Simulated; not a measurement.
# TaAs (112): surface energy and levels, part 2 of 3

The task, for TaAs: compute energy, relaxation and work function or band edges of the (112) face.

DFT PBEsol, scalar-relativistic, plane waves, PAW. The steps go on from the part before.

**4. Single point on the unrelaxed (112) slab**

The cell repeats along c, and a dipole correction in the vacuum removes the field between the copies.

input.yaml reads:

```yaml
crystal:
  lattice:
    - [4.8489147271, 0.0, 0.0]
    - [0.0, 6.2781530306, 0.0]
    - [0.0, 0.0, 26.548559305]
  atoms:
    - { symbol: Ta, position: [0.25, 0.2231620727, 0.2825012052] }
    - { symbol: Ta, position: [0.0, 0.7231620727, 0.2825012052] }
    - { symbol: As, position: [0.75, 0.0836655047, 0.2963115822] }
    - { symbol: As, position: [0.5, 0.5836655047, 0.2963115822] }
    - { symbol: Ta, position: [0.75, 0.3722921721, 0.3667386477] }
    - { symbol: Ta, position: [0.5, 0.8722921721, 0.3667386477] }
    - { symbol: As, position: [0.25, 0.232795604, 0.3805490247] }
    - { symbol: As, position: [0.0, 0.732795604, 0.3805490247] }
    - { symbol: Ta, position: [0.25, 0.5214222714, 0.4509760902] }
    - { symbol: Ta, position: [0.0, 0.0214222714, 0.4509760902] }
    - { symbol: As, position: [0.75, 0.3819257034, 0.4647864673] }
    - { symbol: As, position: [0.5, 0.8819257034, 0.4647864673] }
    - { symbol: Ta, position: [0.75, 0.6705523707, 0.5352135327] }
    - { symbol: Ta, position: [0.5, 0.1705523707, 0.5352135327] }
    - { symbol: As, position: [0.25, 0.5310558027, 0.5490239098] }
    - { symbol: As, position: [0.0, 0.0310558027, 0.5490239098] }
    - { symbol: Ta, position: [0.25, 0.8196824701, 0.6194509753] }
    - { symbol: Ta, position: [0.0, 0.3196824701, 0.6194509753] }
    - { symbol: As, position: [0.75, 0.680185902, 0.6332613523] }
    - { symbol: As, position: [0.5, 0.180185902, 0.6332613523] }
    - { symbol: Ta, position: [0.75, 0.9688125694, 0.7036884178] }
    - { symbol: Ta, position: [0.5, 0.4688125694, 0.7036884178] }
    - { symbol: As, position: [0.25, 0.8293160013, 0.7174987948] }
    - { symbol: As, position: [0.0, 0.3293160013, 0.7174987948] }
basis:
  ecutwfc: 420
kpoints:
  mp_grid: { grid: [7, 6, 1] }
hamiltonian:
  xc: pbesol
scf:
  occupations: { method: gaussian, width: 0.1 }
output:
  forces: true
  stress: true
  eigenvalues: true
  write_density: true
  write_potential: true
  elf: true
  volumetric_format: npy
efield:
  axis: 3
  dipole_correction: true
```

Command:

```console
$ dft run input.yaml --threads 4 --pin off --max-ram 10240MiB --backend cpu --events-out ev --progress --plain --runs-dir out
```

The log of the run:

```text
Warning: RAYON_NUM_THREADS=4 ignored (pool sized by the plan → 4); use --threads N
Engine: dft, x86_64-unknown-linux-gnu
Pseudopotentials: kind: paw
Pseudopotential: Ta, paw, valence charge 13, recommended cutoff 420 eV (normal), Ta.paw
Pseudopotential: As, paw, valence charge 15, recommended cutoff 420 eV (normal), As.paw
Functional definition: PBEsol
  exchange = pbesol_x
  correlation = pbesol_c
Crystal: 24 atoms, lattice volume = 808.197 Å³
Basis set: ecut = 420 eV, 15809 PW (Γ), exchange–correlation on 72×90×360 points (8 copies of the dense FFT grid, shifted against one another)
Bands: 202, of which v1, the nominal top of the filled ones, is band 168 counted from 1 (167 counted from 0)
Symmetry: 2 space group operations
Space group: Pc (ITA 7), of the structure as read, at distance tolerance 9.3e-5 Å
k-points: 16 of 42 (time reversal used)
Non-local potential: Ta, projectors of the file, l = 0: 3, l = 1: 2, l = 2: 2, l = 3: 1
Non-local potential: As, projectors of the file, l = 0: 2, l = 1: 2, l = 2: 3, l = 3: 1
PAW form: soft (Blöchl's): semilocal exchange-correlation on the pseudo side does not see the compensation charge
PAW frozen core: Ta, regenerated for the run's functional, and the local potential with it (the file was generated under x = pbe(κ = 0.804, μ = 0.2195149727645171), c = pbe(β = 0.06672455060314922))
PAW frozen core: As, regenerated for the run's functional, and the local potential with it (the file was generated under x = pbe(κ = 0.804, μ = 0.2195149727645171), c = pbe(β = 0.06672455060314922))
PAW one-centre angular grid: Ta, 590 points (default); XC on 64 Gauss nodes
PAW one-centre angular grid: As, 590 points (default); XC on 64 Gauss nodes
Initial density: superposition of atomic densities (neutral atoms: chi_scale 0, normalization atom), corrected by the library's trained network
Initial wavefunctions: pseudopotential atomic-orbital guess
Functional: x = pbesol(κ = 0.804, μ = 0.12345679012345678), c = pbesol(β = 0.046)
SCF iter   1: F=—  HF=-175439.725456 eV  |F-HF|=—  |Δ(HF+E_count)|=         —  Δρ=6.74e-3  dr2=5.74e0  ethr=1.77e-3  p=-0.098 e·Å  D=-2.20e-2 V/Å  ΔV_dip=0.58 eV  dr2_dipole=4.62e0  V_vac-E_F(+/−)=4.55/3.97 eV  ⟨swp⟩=7.7  Hψ=13288  notcnv=0  defer=30
efield: sawtooth ramp at fractional position 0.9500 (placed from the atoms, in the widest stretch of the axis that holds none; the zero of the levels goes with the place), width 0.1000; the density the first Hamiltonian is built on has a dipole p = -0.098 e·Å; the dipole correction subtracts the counter field D = -2.20e-2 V/Å, which shifts the + side's vacuum level by +0.58 eV against the − side's; the planar-averaged density in the ramp window peaks in size at 6.2e-5 e/Å³
preconditioner: auto → LDOS  [metal: Δε(μ)=0.023 eV  Ē_g=6.965 eV  σ=0.100 eV  W_gap=0.13  n_scr=172 (ndim 8)  ℏωp=14.3 eV  f_vac=0.441  D(μ)=13.04/eV (n_scr^D=74)  β→1.0]
SCF iter   2: F=—  HF=-175439.643348 eV  |F-HF|=—  |Δ(HF+E_count)|=   8.21e-2  Δρ=2.82e-3  dr2=4.61e-1  ethr=1.71e-3  p=-0.029 e·Å  D=-6.43e-3 V/Å  ΔV_dip=0.17 eV  dr2_dipole=3.54e-1  V_vac-E_F(+/−)=4.14/3.97 eV  ⟨swp⟩=2.0  Hψ=3828  notcnv=0  defer=135
SCF iter   3: F=—  HF=-175439.619873 eV  |F-HF|=—  |Δ(HF+E_count)|=   2.35e-2  Δρ=9.06e-4  dr2=3.74e-2  ethr=1.37e-4  p=-0.062 e·Å  D=-1.39e-2 V/Å  ΔV_dip=0.37 eV  dr2_dipole=1.15e-2  V_vac-E_F(+/−)=4.32/3.95 eV  ⟨swp⟩=2.0  Hψ=3786  notcnv=0  defer=375
SCF iter   4: F=—  HF=-175439.616033 eV  |F-HF|=—  |Δ(HF+E_count)|=   3.84e-3  Δρ=2.66e-4  dr2=3.31e-3  ethr=1.11e-5  p=-0.057 e·Å  D=-1.27e-2 V/Å  ΔV_dip=0.34 eV  dr2_dipole=6.40e-4  V_vac-E_F(+/−)=4.27/3.94 eV  ⟨swp⟩=3.0  Hψ=4082  notcnv=0  defer=375
SCF iter   5: F=—  HF=-175439.615855 eV  |F-HF|=—  |Δ(HF+E_count)|=   1.77e-4  Δρ=9.30e-5  dr2=2.55e-4  ethr=9.85e-7  p=-0.059 e·Å  D=-1.31e-2 V/Å  ΔV_dip=0.35 eV  dr2_dipole=2.04e-5  V_vac-E_F(+/−)=4.27/3.92 eV  ⟨swp⟩=2.9  Hψ=3920  notcnv=0  defer=375
SCF iter   6: F=—  HF=-175439.615873 eV  |F-HF|=—  |Δ(HF+E_count)|=   1.74e-5  Δρ=4.11e-5  dr2=6.72e-5  ethr=7.59e-8  p=-0.060 e·Å  D=-1.34e-2 V/Å  ΔV_dip=0.36 eV  dr2_dipole=1.21e-7  V_vac-E_F(+/−)=4.27/3.91 eV  ⟨swp⟩=2.9  Hψ=4001  notcnv=0  defer=375
SCF iter   7: F=—  HF=-175439.615816 eV  |F-HF|=—  |Δ(HF+E_count)|=   5.67e-5  Δρ=1.96e-5  dr2=1.61e-5  ethr=2.00e-8  p=-0.061 e·Å  D=-1.37e-2 V/Å  ΔV_dip=0.36 eV  dr2_dipole=1.29e-6  V_vac-E_F(+/−)=4.27/3.90 eV  ⟨swp⟩=2.1  Hψ=4081  notcnv=0  defer=74
SCF iter   8: F=—  HF=-175439.615817 eV  |F-HF|=—  |Δ(HF+E_count)|=   7.60e-7  Δρ=1.03e-5  dr2=3.78e-6  ethr=4.79e-9  p=-0.062 e·Å  D=-1.38e-2 V/Å  ΔV_dip=0.37 eV  dr2_dipole=1.82e-8  V_vac-E_F(+/−)=4.27/3.90 eV  ⟨swp⟩=2.1  Hψ=3726  notcnv=0  defer=74
SCF iter   9: F=—  HF=-175439.615817 eV  |F-HF|=—  |Δ(HF+E_count)|=   4.43e-7  Δρ=4.68e-6  dr2=7.59e-7  ethr=1.12e-9  p=-0.062 e·Å  D=-1.39e-2 V/Å  ΔV_dip=0.37 eV  dr2_dipole=5.61e-9  V_vac-E_F(+/−)=4.27/3.90 eV  ⟨swp⟩=2.6  Hψ=4018  notcnv=0  defer=74
SCF iter  10: F=—  HF=-175439.615817 eV  |F-HF|=—  |Δ(HF+E_count)|=   1.20e-7  Δρ=2.32e-6  dr2=2.20e-7  ethr=2.26e-10  p=-0.062 e·Å  D=-1.39e-2 V/Å  ΔV_dip=0.37 eV  dr2_dipole=2.78e-8  V_vac-E_F(+/−)=4.27/3.90 eV  ⟨swp⟩=2.9  Hψ=3982  notcnv=0  defer=74
SCF iter  11: F=-175439.615817 eV  HF=-175439.615817 eV  |F-HF|=2.17e-8  |Δ(HF+E_count)|=   5.76e-8  Δρ=9.85e-7  dr2=3.81e-8  ethr=2.98e-11  p=-0.062 e·Å  D=-1.39e-2 V/Å  ΔV_dip=0.37 eV  dr2_dipole=7.03e-9  V_vac-E_F(+/−)=4.27/3.90 eV  ⟨swp⟩=20.1  Hψ=25760  notcnv=0
SCF 1 converged in 11 iterations: F = -175439.615817 eV  dr2 = 3.81e-8
WARN: The output density's exchange-correlation potential varies sharply where the density is thin. Do not read a vacuum level from v_tot or v_xc, or from such a field of the output density. On a cell that repeats whose density bears no net charge and no dipole along the vacuum's axis use v_es (v_loc + v_h of the components); under efield.dipole_correction with no amplitude use v_es + v_field, which holds any external_charges[].barrier, or the levels of the report's work_function block, which leave it out; under a non-zero efield.amplitude the vacuum is tilted and has no level; on a cell that repeats and bears such a dipole with no correction it is tilted too, and efield.dipole_correction with no amplitude gives each side of its ramp a level where efield: is served; in a cell that repeats whose density bears a net charge (total_charge, or a fill off its count) it is curved and has none; of a slab under crystal.periodic whose density bears no net charge use v_es, which has a level on each side, short of where the two are joined; of another it falls or rises all the way out and has none; of a slab beside external_charges read slab_vacuum_level instead, which it has where they leave it neutral. The grid or the basis barely resolves most such structure, and the values can differ between equally converged runs; as a rule a tighter scf.convergence.dr2_threshold does not remove it. Where the density itself ripples (under the LDA too) a higher basis.ecutwfc lessens it. The files hold the spikes' plane waves up to the density's cutoff. Files: v_tot_of_output_density and the like, and their columns of v_z.tsv (output.write_potential); v_xc_of_output_density and the like, and their columns of v_comp_z.tsv (output.write_potential_components). Measured: with its Gaussian average of σ = 0.25 Å subtracted twice, the exchange-correlation potential is over 0.1 eV at 927 of the grid points where the equally averaged density (valence and model cores) is under 1e-3 e/Å³, and 0.359 eV at the most among them, at an averaged density of 3.8e-8 e/Å³. The input density's (outcome.potential() and, of a run that writes arrays, v_tot and v_xc) is over 0.1 eV, so measured, at 2 points of its own thin density, 0.106 eV at the most. See output.write_potential in the manual, Limitations
SCF converged after 11 iterations
Free energy (F): -175439.615817 eV
Harris-Foulkes:  -175439.615817 eV  (|F-HF|=2.17e-8)
Internal energy: -175439.551366 eV  (E = F + TS)
E sigma→0 (E₀):  -175439.583592 eV
Entropy (-TS):   -0.064451 eV (-2.685 meV/atom)
Fermi energy:    6.737673 eV
Dipole field:    D = -0.013870 V/Å  (p = -0.061948 e·Å, saw-weighted, corrected)
Work function:   Φ+ = 4.2653 eV   Φ− = 3.8970 eV
Levels:          The Fermi level and band energies are counted from a zero that moves with the ramp; work functions are not
--- Per-component energies (eV) ---
  E_band       = -6710.266382
  E_kinetic    = 5654.707519
  E_local      = -393271.466415  (includes V_loc(G=0)·N_el)
  E_nonlocal   = -7805.956386
  E_hartree    = 195375.376251
  E_xc         = -3556.504705
  E_vxc        = -3408.591856  (∫ρ·V_xc dr)
  E_paw        = -120798.645594  (= ΣΔE_a)
  E_vpaw       = 1370.163212  (= ΣTr[D̂ρ^β])
  E_aug_tail   = 0.001696  (compensation charges beyond the density's cutoff)
  E_efield     = 0.000430  (sawtooth field / dipole correction)
  E_vefield    = 0.061883  (∫n·V_field dr)
  E_ewald      = 148948.774936
  E_core_change = 14.160902  (= ΣΔE_core)
  E_smearing   = -0.064451  (= −TS)
  E_closure    = -0.000000  (closes the sum)
  Σ components = -175439.615817   (vs F -175439.615817, Δ=0.00e0)
--- Forces (eV/Å), atoms counted from 1 ---
  atom   1  Ta    -0.55428144    -0.03886900     1.83673949
  atom   2  Ta     0.55428144    -0.03886900     1.83673949
  atom   3  As     0.30607208     0.02311913    -1.25337700
  atom   4  As    -0.30607208     0.02311913    -1.25337700
  atom   5  Ta     0.07457769     0.02306019    -0.13500029
  atom   6  Ta    -0.07457769     0.02306019    -0.13500029
  atom   7  As     0.09962065    -0.01160609    -0.42605085
  atom   8  As    -0.09962065    -0.01160609    -0.42605085
  atom   9  Ta    -0.02814637    -0.00792536    -0.03590440
  atom  10  Ta     0.02814637    -0.00792536    -0.03590440
  atom  11  As     0.00923867     0.00573600     0.00225667
  atom  12  As    -0.00923867     0.00573600     0.00225667
  atom  13  Ta    -0.08554334     0.06257035    -0.09490464
  atom  14  Ta     0.08554334     0.06257035    -0.09490464
  atom  15  As     0.09005540    -0.05498999    -0.01788682
  atom  16  As    -0.09005540    -0.05498999    -0.01788682
  atom  17  Ta     0.04279962     0.03405851     0.18045705
  atom  18  Ta    -0.04279962     0.03405851     0.18045705
  atom  19  As    -0.27485986     0.06169448     0.43764342
  atom  20  As     0.27485986     0.06169448     0.43764342
  atom  21  Ta    -0.04677942     0.05394047    -1.45781485
  atom  22  Ta     0.04677942     0.05394047    -1.45781485
  atom  23  As     0.16944250    -0.15079010     0.96379802
  atom  24  As    -0.16944250    -0.15079010     0.96379802
  max |Σ_I F_I| component: 8.84e-5 eV/Å
--- Stress (GPa, compression-positive) ---
       -2.321290      -0.000000      -0.000000
       -0.000000      -1.532129      -0.081760
       -0.000000      -0.081760      -0.897800
  P = ⅓ Tr σ = -1.5837 GPa (-15.837 kbar)
--- Band table (eV; the first three rows and the last of 16) ---
  k-point 0: bands = ["-61.7693", "-61.7639", "-61.4750", "-61.4691", "-61.4207", "-61.4133", "-61.4060", "-61.4011", "-61.3794", "-61.3735", "-61.3281", "-61.3225", "-29.0498", "-29.0430", "-29.0265", "-29.0254", "-28.9990", "-28.9977", "-28.9938", "-28.9915", "-28.9840", "-28.9833", "-28.9800", "-28.9713", "-28.9589", "-28.9518", "-28.9392", "-28.9386", "-28.9268", "-28.9247", "-28.9227", "-28.9217", "-28.9186", "-28.9184", "-28.9107", "-28.9063", "-28.9027", "-28.8995", "-28.8939", "-28.8925", "-28.8921", "-28.8890", "-28.8816", "-28.8807", "-28.8735", "-28.8698", "-28.8532", "-28.8525", "-28.8499", "-28.8493", "-28.8389", "-28.8381", "-28.7960", "-28.7670", "-28.7404", "-28.7319", "-28.7269", "-28.7186", "-28.7138", "-28.7088", "-28.6984", "-28.6956", "-28.4274", "-28.4138", "-28.3032", "-28.2792", "-28.2570", "-28.2505", "-28.2309", "-28.2202", "-28.2058", "-28.1985", "-28.1919", "-28.1875", "-28.1783", "-28.1709", "-28.1355", "-28.1044", "-28.1021", "-28.0993", "-28.0884", "-28.0354", "-28.0154", "-28.0065", "-27.9923", "-27.9909", "-27.9762", "-27.9689", "-27.9422", "-27.9406", "-27.9391", "-27.9168", "-27.9013", "-27.8934", "-27.8789", "-27.8591", "-27.8529", "-27.8414", "-27.8318", "-27.8071", "-27.8054", "-27.7984", "-27.7834", "-27.7749", "-27.7553", "-27.7462", "-27.7419", "-27.7158", "-7.1452", "-6.5649", "-5.7768", "-5.0219", "-4.7311", "-4.6678", "-4.5809", "-4.5764", "-4.4924", "-4.2256", "-4.1425", "-3.4656", "-0.0484", "0.5306", "1.0408", "1.0988", "1.1266", "1.2319", "1.3079", "1.5768", "1.6753", "1.9078", "1.9603", "2.0845", "2.2763", "2.4847", "2.6057", "2.9375", "3.0560", "3.1275", "3.3105", "3.3404", "3.5545", "3.6485", "3.6952", "3.7570", "3.7834", "3.8354", "4.0207", "4.0485", "4.1807", "4.2212", "4.3670", "4.5958", "4.6102", "4.7216", "4.9167", "5.0122", "5.3808", "5.5250", "5.5854", "5.6310", "5.6923", "5.7100", "5.8162", "6.0081", "6.0328", "6.1010", "6.5059", "6.5084", "6.8707", "6.9470", "7.2773", "7.2790", "7.4204", "7.4786", "7.5933", "7.7243", "7.8138", "8.0896", "8.1686", "8.3116", "8.8410", "8.8525", "9.2158", "9.2620", "9.3403", "9.4505", "9.4674", "9.6241", "9.6633", "9.6671", "9.8416", "9.9057", "9.9875", "9.9995", "10.0783", "10.1361", "10.2710", "10.3647", "10.4589", "10.5234", "10.5782", "10.7156"]
[... 3 lines left out ...]
```

Wall time 4.7 min (4 threads of AMD EPYC (Zen 3), shared host); peak memory 4.1 GiB.

Read from this run: work function 4.27 eV (top face), 3.90 eV (bottom face); dipole along +c -0.062 e·Å per cell.

Plane-averaged electrostatic potential energy of an electron across the slab, counted from the Fermi level:

(z (Å), V (eV)): (1.77, 3.90), (2.36, 3.90), (2.65, 3.90), (3.24, 3.90), (3.54, 3.89), (4.13, 3.88), (4.72, 3.83), (5.01, 3.77), (5.60, 3.41), (5.90, 2.94), (6.49, 0.21), (7.08, -8.54), (7.37, -12.45), (7.96, -8.67), (8.26, -5.95), (8.85, -2.74), (9.14, -5.69), (9.73, -12.92), (10.32, -7.54), (10.62, -5.05), (11.21, -3.60), (11.50, -7.93), (12.09, -12.35), (12.68, -6.42), (12.98, -4.02), (13.57, -5.00), (13.86, -10.10), (14.45, -11.22), (15.04, -5.37), (15.34, -3.12), (15.93, -6.99), (16.22, -11.82), (16.81, -9.79), (17.40, -4.21), (17.70, -2.45), (18.29, -8.90), (18.58, -12.34), (19.17, -8.02), (19.47, -5.11), (20.06, 1.41), (20.65, 3.69), (20.94, 4.01), (21.53, 4.21), (21.83, 4.24), (22.42, 4.26), (23.01, 4.26), (23.30, 4.27), (23.89, 4.27), (24.19, 4.27), (24.78, 4.27)

Density in a lattice plane of the grid's cell (edges 6.28 and 26.55 Å, at 0.000 of the third edge), which holds Ta and As.

Ten even steps from ' ' (0.00 e/Å³) to '@' (24.89 e/Å³):
```
            
            
            
            
            
    --      
            
    ..      
@@          
            
..          
            
            
        ..  
            
            
            
            
            
            
```
Columns run along the first of these edges and rows up along the second, over one cell in 6 and 20 even steps from the bottom left corner. Atoms in the plane (fractional): Ta at (0.72, 0.28), As at (0.73, 0.38), Ta at (0.02, 0.45), As at (0.03, 0.55), Ta at (0.32, 0.62), As at (0.33, 0.72).

ELF in the same plane.

Ten even steps from '0' (0.00) to '9' (0.73):
```
000000
000000
000000
012001
399729
294617
637264
639142
282838
532445
057332
264678
033388
763497
623663
302501
000000
000000
000000
000000
```
Columns run along the first of these edges and rows up along the second, over one cell in 6 and 20 even steps from the bottom left corner. Atoms in the plane (fractional): Ta at (0.72, 0.28), As at (0.73, 0.38), Ta at (0.02, 0.45), As at (0.03, 0.55), Ta at (0.32, 0.62), As at (0.33, 0.72).

Both are smooth fields of the valence electrons: close to the nuclei they are not physical.

Outside the cores ELF peaks at 0.81 beside As, off the lines to its neighbours, 1.2 Å from As; 0.70 on the As–Ta line, 1.0 Å from As; 0.69 outside the outer layer, 2.1 Å from Ta.

(Continued in part 3 of 3.)
